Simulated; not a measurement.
# GeNH2 (doublet): one geometry, many settings at a displaced geometry (v2)

What do other methods and options give for GeNH2 (doublet) at this geometry, and how long do they take?

Method: the settings change from run to run; program: unnamed code, Gaussian basis.

15 further runs of the same task are left out: 6 that didn't finish, 9 set aside as unsound or not needed.

## Step 1: What is computed

The geometry is a PBE0/def2-TZVP stationary point (not a proven minimum) with its atoms shifted at random (size 0.100 Å). No spin-orbit coupling is included. The filled d shell of Ge may be among the frozen orbitals whatever the setting's name suggests; the logs give the count.

4 atoms, charge 0, spin multiplicity 2.

Atoms are counted from 1 here; the program's logs count them from 0.

Bond lengths: Ge1–N2 1.812 Å, N2–H3 0.990 Å, N2–H4 1.090 Å. Angles: Ge1–N2–H3 125.0°, Ge1–N2–H4 119.4°, H3–N2–H4 112.4°.

## Step 2: HF/def2-SVP

in.yaml

```yaml
crystal:
  periodic: [false, false, false]
  atoms:
    - {symbol: Ge, position_ang: [0.027108, -0.000148, 0.338987]}
    - {symbol: N, position_ang: [-0.137766, 0.008226, -1.465824]}
    - {symbol: H, position_ang: [-0.061146, 0.811905, -2.039307]}
    - {symbol: H, position_ang: [0.021963, -0.915570, -2.021093]}
basis:
  gaussian: {orbitals: def2-SVP}
magnetization: {spin_polarized: true, initial_magnetization: 1}
hamiltonian: {xc: hf}
accuracy: high
output: {orbitals: {seedname: orbitals}}
```

Run with:

```console
dft run in.yaml --threads 1 --pin off --events-out ev --progress --plain --max-ram 2393MiB
```

Output:

```text
Functional definition: HF
  name "HF"
  cite "Fock, Z. Phys. 61, 126 (1930) doi:10.1007/BF01340294"
  parent pbe
  exchange = exact_x
  correlation = 0
1101 factors; integrals over basis functions are off by at most 4.4e-9 eV
mean field evaluation 1: about -57976.0612 eV, gradient 2.0e1 eV
mean field evaluation 2: about -57976.0904 eV, gradient 2.0e1 eV
mean field evaluation 4: about -57978.0181 eV, gradient 1.8e0 eV
mean field evaluation 8: about -57978.0540 eV, gradient 3.0e-1 eV
mean field evaluation 16: about -57978.0572 eV, gradient 2.2e-8 eV
mean field evaluation 32: about -57977.2256 eV, gradient 1.3e0 eV
mean field evaluation 64: about -57976.0610 eV, gradient 2.0e1 eV
mean field -57978.05722584 eV, -2130.6543041109 hartree, gradient 3.2e-8 eV, S^2 0.766507; 2 other end points of the search recorded, 0 dependent functions left out
reference -57978.05722584 eV, -2130.6543041109 hartree; 21, 20 occupied and 35, 36 virtual orbitals, 1101 factors
Total energy: -57978.05722584 eV, -2130.6543041109 hartree
```

Wall time 1.6 s (1 thread of Arm Neoverse V2, shared host).

From the report: ⟨S²⟩ of the determinant 0.767 (pure doublet: 0.75).

## Step 3: MP2 on UHF/cc-pVDZ

Changes to in.yaml since step 2:

```diff
@@ -8,6 +8,4 @@
 basis:
-  gaussian: {orbitals: def2-SVP}
+  gaussian: {orbitals: cc-pVDZ}
 magnetization: {spin_polarized: true, initial_magnetization: 1}
-hamiltonian: {xc: hf}
-accuracy: high
-output: {orbitals: {seedname: orbitals}}
+correlation: {method: mp2, electrons: valence}
```

The command is unchanged.

Output:

```text
Functional definition: HF
  name "HF"
  cite "Fock, Z. Phys. 61, 126 (1930) doi:10.1007/BF01340294"
  parent pbe
  exchange = exact_x
  correlation = 0
552 factors; integrals over basis functions are off by at most 1.3e-3 eV
mean field evaluation 1: about -57983.6523 eV, gradient 2.0e1 eV
mean field evaluation 2: about -57983.6539 eV, gradient 2.0e1 eV
mean field evaluation 4: about -57985.5627 eV, gradient 1.7e0 eV
mean field evaluation 8: about -57985.6012 eV, gradient 7.0e-2 eV
mean field evaluation 16: about -57985.5151 eV, gradient 1.3e0 eV
mean field -57985.60140356 eV, -2130.9315475287 hartree, gradient 2.7e-6 eV, S^2 0.766257; 4 other end points of the search recorded, 0 dependent functions left out
10 core orbitals not correlated: weight in the atoms' cores, before any rotation towards them, 1.000 or more for the frozen orbitals, at most 0.000 for the correlated occupied ones
reference -57985.60140356 eV, -2130.9315475287 hartree; 11, 10 occupied and 30, 31 virtual orbitals, 552 factors
second order -6.92582809 eV of doubles, -0.00000000 eV of singles
Total energy: -57992.52723165 eV, -2131.1860670165 hartree
```

Wall time 0.99 s (1 thread of Arm Neoverse V2, shared host).

From the report: ⟨S²⟩ of the determinant 0.766 (pure doublet: 0.75).

## Step 4: CCSD(T) on UHF/cc-pVDZ

Changes to in.yaml since step 3:

```diff
@@ -10,2 +10,2 @@
 magnetization: {spin_polarized: true, initial_magnetization: 1}
-correlation: {method: mp2, electrons: valence}
+correlation: {method: ccsd_t, electrons: valence}
```

Same command.

Output:

```text
Functional definition: HF
  name "HF"
  cite "Fock, Z. Phys. 61, 126 (1930) doi:10.1007/BF01340294"
  parent pbe
  exchange = exact_x
  correlation = 0
552 factors; integrals over basis functions are off by at most 1.3e-3 eV
mean field evaluation 1: about -57983.6523 eV, gradient 2.0e1 eV
mean field evaluation 2: about -57983.6539 eV, gradient 2.0e1 eV
mean field evaluation 4: about -57985.5627 eV, gradient 1.7e0 eV
mean field evaluation 8: about -57985.6012 eV, gradient 7.0e-2 eV
mean field evaluation 16: about -57984.7843 eV, gradient 1.3e1 eV
mean field evaluation 32: about -57985.5988 eV, gradient 2.8e-1 eV
mean field evaluation 64: about -57982.1335 eV, gradient 7.2e-2 eV
mean field evaluation 96: about -57979.1840 eV, gradient 2.5e1 eV
mean field evaluation 128: about -57981.0652 eV, gradient 1.6e-3 eV
mean field -57985.60140356 eV, -2130.9315475287 hartree, gradient 2.7e-6 eV, S^2 0.766257; 6 other end points of the search recorded, 0 dependent functions left out
determinant -57985.60140356 eV, -2130.9315475287 hartree, with singles and doubles -57993.14548741 eV, -2131.2087874965 hartree
determinant -57984.74916178 eV, -2130.9002282209 hartree, with singles and doubles -57992.18165915 eV, -2131.1733674611 hartree
determinant -57982.13398846 eV, -2130.8041223740 hartree, with singles and doubles -57988.62968231 eV, -2131.0428347200 hartree
10 core orbitals not correlated: weight in the atoms' cores, before any rotation towards them, 1.000 or more for the frozen orbitals, at most 0.000 for the correlated occupied ones
reference -57985.60140356 eV, -2130.9315475287 hartree; 11, 10 occupied and 30, 31 virtual orbitals, 552 factors
second order -6.92582809 eV of doubles, -0.00000000 eV of singles
cycle   1  -7.54371327 eV  change    3.7e-4 eV  update   9.5e-4
cycle   2  -7.54396805 eV  change   -2.5e-4 eV  update   5.6e-4
cycle   3  -7.54360413 eV  change    3.6e-4 eV  update   2.7e-4
cycle   4  -7.54367129 eV  change   -6.7e-5 eV  update   9.8e-5
cycle   5  -7.54381917 eV  change   -1.5e-4 eV  update   4.8e-5
cycle   6  -7.54387160 eV  change   -5.2e-5 eV  update   3.2e-5
cycle   7  -7.54383725 eV  change    3.4e-5 eV  update   2.3e-5
cycle   8  -7.54383132 eV  change    5.9e-6 eV  update   1.3e-5
perturbative correction -0.24347010 eV, -0.0089473611 hartree
Total energy: -57993.38870498 eV, -2131.2177255774 hartree
```

Wall time 4.9 s (1 thread of Arm Neoverse V2, shared host).

From the report: ⟨S²⟩ of the determinant 0.766 (pure doublet: 0.75); correlation -7.7873 eV; T1 0.016; largest double amplitude 0.05.

## Step 5: CASSCF(5,7)/cc-pVDZ

Changes to in.yaml since step 4:

```diff
@@ -8,4 +8,4 @@
 basis:
-  gaussian: {orbitals: cc-pVDZ}
-magnetization: {spin_polarized: true, initial_magnetization: 1}
-correlation: {method: ccsd_t, electrons: valence}
+  gaussian: {orbitals: cc-pVDZ, point_charges: [{charge: 0.50, position_ang: [3.808, 0.436, -0.655]}]}
+magnetization: {spin_polarized: false, initial_magnetization: 1}
+correlation: {active_space: {window: {electrons: 5, orbitals: 7}}}
```

Launched as before.

Output:

```text
Functional definition: HF
  name "HF"
  cite "Fock, Z. Phys. 61, 126 (1930) doi:10.1007/BF01340294"
  parent pbe
  exchange = exact_x
  correlation = 0
552 factors; integrals over basis functions are off by at most 1.3e-3 eV
mean field evaluation 1: about -57983.6154 eV, gradient 2.8e1 eV
mean field evaluation 2: about -57983.6171 eV, gradient 2.8e1 eV
mean field evaluation 4: about -57985.4468 eV, gradient 2.0e0 eV
mean field evaluation 8: about -57985.4646 eV, gradient 2.1e-3 eV
mean field evaluation 16: about -57985.4631 eV, gradient 3.0e-1 eV
mean field -57985.46462110 eV, -2130.9265208659 hartree, gradient 2.9e-6 eV, S^2 0.750000; 4 other end points of the search recorded, 0 dependent functions left out
reference -57985.46462110 eV, -2130.9265208659 hartree; 21, 20 occupied and 30, 31 virtual orbitals, 552 factors
state -57987.13556210 eV, -2130.9879268149 hartree
Total energy: -57987.13556210 eV, -2130.9879268149 hartree
```

Run time: 5 s. Hardware: 1 thread of Arm Neoverse V2, shared host.

From the report: 735 determinants; active occupations 1.97, 1.96, 1.00, 0.04, 0.02, 0.00, 0.00.

## Step 6: CCSDT/cc-pVDZ

Changes to in.yaml since step 5:

```diff
@@ -8,4 +8,7 @@
 basis:
-  gaussian: {orbitals: cc-pVDZ, point_charges: [{charge: 0.50, position_ang: [3.808, 0.436, -0.655]}]}
+  gaussian: {orbitals: cc-pVDZ}
 magnetization: {spin_polarized: false, initial_magnetization: 1}
-correlation: {active_space: {window: {electrons: 5, orbitals: 7}}}
+hamiltonian: {xc: {name: PBE0}}
+correlation: {method: ccsdt, electrons: outside_noble_gas, diis_vectors: 4}
+scf: {lower_state_search: full}
+output: {forces: true}
```

The command is unchanged.

Output:

```text
Functional definition: PBE0
  name "PBE0"
  cite "Adamo & Barone, J. Chem. Phys. 110, 6158 (1999) doi:10.1063/1.478522"
  cite "Perdew, Burke & Ernzerhof, Phys. Rev. Lett. 77, 3865 (1996) doi:10.1103/PhysRevLett.77.3865"
  parent pbe
  parameter a = 0.25
  parameter kappa = 0.804
  parameter beta = 0.06672455060314922
  exchange = (1 - a)*pbe_x(kappa = kappa, mu = beta*pi^2/3) + a*exact_x
  correlation = pbe_c(beta = beta)
998 factors; integrals over basis functions are off by at most 1.9e-7 eV
mean field evaluation 1: about -58024.8380 eV, gradient 5.0e1 eV
mean field evaluation 2: about -58024.9032 eV, gradient 5.0e1 eV
mean field evaluation 4: about -58029.7433 eV, gradient 1.1e1 eV
mean field evaluation 8: about -58030.1894 eV, gradient 4.1e-1 eV
mean field evaluation 16: about -58030.1899 eV, gradient 1.5e-4 eV
mean field evaluation 32: about -58012.3432 eV, gradient 2.3e1 eV
mean field evaluation 64: about -58030.1899 eV, gradient 4.2e-5 eV
mean field evaluation 96: about -58030.1230 eV, gradient 7.6e-1 eV
mean field evaluation 128: about -58030.1899 eV, gradient 6.7e-5 eV
mean field -58030.18990424 eV, -2132.5701447053 hartree, gradient 8.5e-6 eV, S^2 0.750000; 8 other end points of the search recorded, 0 dependent functions left out
mean field evaluation 160: about -57985.5937 eV, gradient 4.2e-1 eV
15 core orbitals not correlated: weight in the atoms' cores, before any rotation towards them, 0.998 or more for the frozen orbitals, at most 0.002 for the correlated occupied ones
reference -57985.12877964 eV, -2130.9141789199 hartree; 6, 5 occupied and 30, 31 virtual orbitals, 998 factors
second order -6.81844749 eV of doubles, -0.23049320 eV of singles
cycle   1  -7.08276674 eV  change   -3.9e-2 eV  update   9.9e-2
cycle   2  -7.41422883 eV  change   -3.3e-1 eV  update   5.9e-2
cycle   3  -7.64087108 eV  change   -2.3e-1 eV  update   2.0e-2
cycle   4  -7.64587136 eV  change   -5.0e-3 eV  update   7.9e-3
cycle   5  -7.63982668 eV  change    6.0e-3 eV  update   5.0e-3
cycle   6  -7.64233866 eV  change   -2.5e-3 eV  update   2.1e-3
cycle   7  -7.64192879 eV  change    4.1e-4 eV  update   1.2e-3
cycle   8  -7.64279287 eV  change   -8.6e-4 eV  update   7.1e-4
cycle   9  -7.64323512 eV  change   -4.4e-4 eV  update   3.7e-4
cycle  10  -7.64337879 eV  change   -1.4e-4 eV  update   2.3e-4
cycle  11  -7.64359411 eV  change   -2.2e-4 eV  update   1.4e-4
cycle  12  -7.64359548 eV  change   -1.4e-6 eV  update   7.7e-5
cycle  13  -7.64367729 eV  change   -8.2e-5 eV  update   4.3e-5
cycle  14  -7.64367373 eV  change    3.6e-6 eV  update   2.6e-5
cycle  15  -7.64367419 eV  change   -4.6e-7 eV  update   1.5e-5
cycle  16  -7.64367643 eV  change   -2.2e-6 eV  update   8.6e-6
cycle  17  -7.64367317 eV  change    3.3e-6 eV  update   6.2e-6
cycle  18  -7.64367528 eV  change   -2.1e-6 eV  update   4.6e-6
cycle  19  -7.64367384 eV  change    1.4e-6 eV  update   3.1e-6
cycle  20  -7.64367516 eV  change   -1.3e-6 eV  update   2.3e-6
cycle  21  -7.64367559 eV  change   -4.3e-7 eV  update   1.3e-6
cycle  22  -7.64367556 eV  change    2.9e-8 eV  update   7.1e-7
cycle  23  -7.64367579 eV  change   -2.3e-7 eV  update   4.8e-7
cycle  24  -7.64367578 eV  change    1.2e-8 eV  update   3.7e-7
the calculation of the forces begins
Total energy: -57992.77245542 eV, -2131.1950788238 hartree
Atom 0 at     0.027108    -0.000148     0.338987 Å, force    -0.005190     0.061827     0.823849 eV/Å
Atom 1 at    -0.137766     0.008226    -1.465824 Å, force     0.415813    -3.396647    -0.803869 eV/Å
Atom 2 at    -0.061146     0.811905    -2.039307 Å, force     0.037513     1.187402    -1.026541 eV/Å
Atom 3 at     0.021963    -0.915570    -2.021093 Å, force    -0.448135     2.147418     1.006561 eV/Å
Dipole moment:     0.068521    -0.013002    -0.401650 e Å
```

Wall time 1.7 min (1 thread of Arm Neoverse V2, shared host); peak memory 1.1 GiB.

From the report: correlation -7.6437 eV; T1 0.016; largest double amplitude 0.06. The orbitals are Kohn-Sham ones, so correlation energy and T1 don't compare with those on Hartree-Fock orbitals.

## Step 7: All runs side by side

Where basis and cores are those of an earlier UCCSDT(Q)/cc-pVDZ run (-57992.9452 eV), and the state is the same kind, the miss against it is given.

| level | correlated | functions | energy (eV) | from UCCSDT(Q) (meV) | time |
| --- | --- | --- | --- | --- | --- |
| HF/def2-SVP |  | 56 | -57978.0572 |  | 1.6 s |
| MP2 on UHF/cc-pVDZ | valence | 51 | -57992.5272 |  | 0.99 s |
| CCSD(T) on UHF/cc-pVDZ | valence | 51 | -57993.3887 |  | 4.9 s |
| CASSCF(5,7)/cc-pVDZ (beside a point charge) |  | 51 | -57987.1356 |  | 5 s |
| CCSDT/cc-pVDZ (on PBE0 orbitals) | outside noble gas | 51 | -57992.7725 | 172.8 | 1.7 min |

## Step 8: Outcome

| quantity | value |
| --- | --- |
| runs | 5 |
| quickest | MP2 on UHF/cc-pVDZ, 0.99 s |
| slowest | CCSDT/cc-pVDZ (on PBE0 orbitals), 1.7 min |

**Reading.** Total energies in different bases, with other cores or another treatment of relativity can't be set against each other. CCSDT/cc-pVDZ (on PBE0 orbitals) took 102 times as long as MP2 on UHF/cc-pVDZ; the jobs differ in more than the method. Cores frozen from Kohn-Sham orbitals shift the total energy.
